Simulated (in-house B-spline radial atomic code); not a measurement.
**Os: ionisation energy by several methods**

Aim: the ionisation energy of Os by several methods, each as the difference of two self-consistent energies (Os and the next ion, [Xe] 4f14 5d6 6s1).

Program: in-house B-spline radial atomic code version 1. Level of theory: Dirac-Coulomb, several functionals; spherical all-electron atom at the radial basis limit. These are calculated values, not measurements, unless marked.

### 1 The atom as given

```
element       : osmium (Z = 76)
charge        : 0
electrons     : 76
configuration : [Xe] 4f14 5d6 6s2
nucleus       : Fermi, rms radius 5.413 fm
```

The outer shells:

[Xe] 4f14 5d6 6s2
```
[Xe] core
4f [↑↓][↑↓][↑↓][↑↓][↑↓][↑↓][↑↓]
5d [↑↓][↑ ][↑ ][↑ ][↑ ]
6s [↑↓]
```

The boxes only draw the filling; these runs are spin-restricted and spherical.

### 2 LDA (PW92)

Settings, as recorded:

```ini
Z = 76
electrons = 76.0
configuration = [Xe] 4f14 5d6 6s2
hamiltonian = dirac
method = lda,pw
spin_polarised = False
nucleus = fermi
rms_radius = 5.4126
mass_number = 192
atomic_mass = 191.961478765
speed_of_light = 137.035999084
```

### 3 OLYP, a GGA

Changes to the settings of step 2:

```diff
@@ -4,3 +4,3 @@
 hamiltonian = dirac
-method = lda,pw
+method = optx,lyp
 spin_polarised = False
```

### 4 exchange-only LDA

Changes to the settings of step 3:

```diff
@@ -4,3 +4,3 @@
 hamiltonian = dirac
-method = optx,lyp
+method = lda,
 spin_polarised = False
```

### 5 RPBE, a GGA

Changes to the settings of step 4:

```diff
@@ -4,3 +4,3 @@
 hamiltonian = dirac
-method = lda,
+method = rpbe,pbe
 spin_polarised = False
```

### 6 BLYP, a GGA

Changes to the settings of step 5:

```diff
@@ -4,3 +4,3 @@
 hamiltonian = dirac
-method = rpbe,pbe
+method = b88,lyp
 spin_polarised = False
```

### 7 PBEsol, a GGA

Changes to the settings of step 6:

```diff
@@ -4,3 +4,3 @@
 hamiltonian = dirac
-method = b88,lyp
+method = pbesol
 spin_polarised = False
```

Q: The tabulated ionisation energy is 8.43823 ± 0.0002 eV (measured; NIST Atomic Spectra Database). What does each method give, and which comes nearest?

As calculated:

| method | rung | total energy (hartree) | ΔSCF (eV) | with Breit, QED, recoil (eV) | −ε highest (eV) | corrected ΔSCF less tabulated (eV) |
| --- | --- | --- | --- | --- | --- | --- |
| LDA (PW92) | LDA | -17268.7456 | 9.857 | 9.829 | 6.060 (5d5/2) | +1.390 |
| exchange-only LDA | LDA | -17260.8677 | 8.796 | 8.768 | 4.864 (5d5/2) | +0.330 |
| OLYP | GGA | -17284.7474 | 9.243 | 9.214 | 5.752 (5d5/2) | +0.776 |
| RPBE | GGA | -17279.1163 | 9.478 | 9.449 | 5.805 (5d5/2) | +1.011 |
| BLYP | GGA | -17279.6009 | 9.533 | 9.505 | 5.708 (5d5/2) | +1.067 |
| PBEsol | GGA | -17273.6503 | 9.627 | 9.599 | 5.887 (5d5/2) | +1.161 |

What this shows: Against the tabulated ionisation energy, 8.43823 ± 0.0002 eV (measured; NIST Atomic Spectra Database), the best here is exchange-only LDA (+0.330 eV) and the worst LDA (PW92) (+1.390 eV, or 16 %). Open shells are averaged (over orientations, and over spins where the run is restricted), while tables refer to the lowest levels. ΔSCF removes a 6s electron, which is never the highest level here, so the two columns refer to different electrons.

Members of this set that are not shown: 8 used exact exchange with fractional occupations of an open shell, which is unsound here.

**Sources of the measured values.**

From NIST Atomic Spectra Database: ionisation energy of Os 8.43823 eV.

Run times: 6 timed runs behind this took 3.2 to 4 s of wall time each (median 3.7 s), on one thread (processor not recorded).
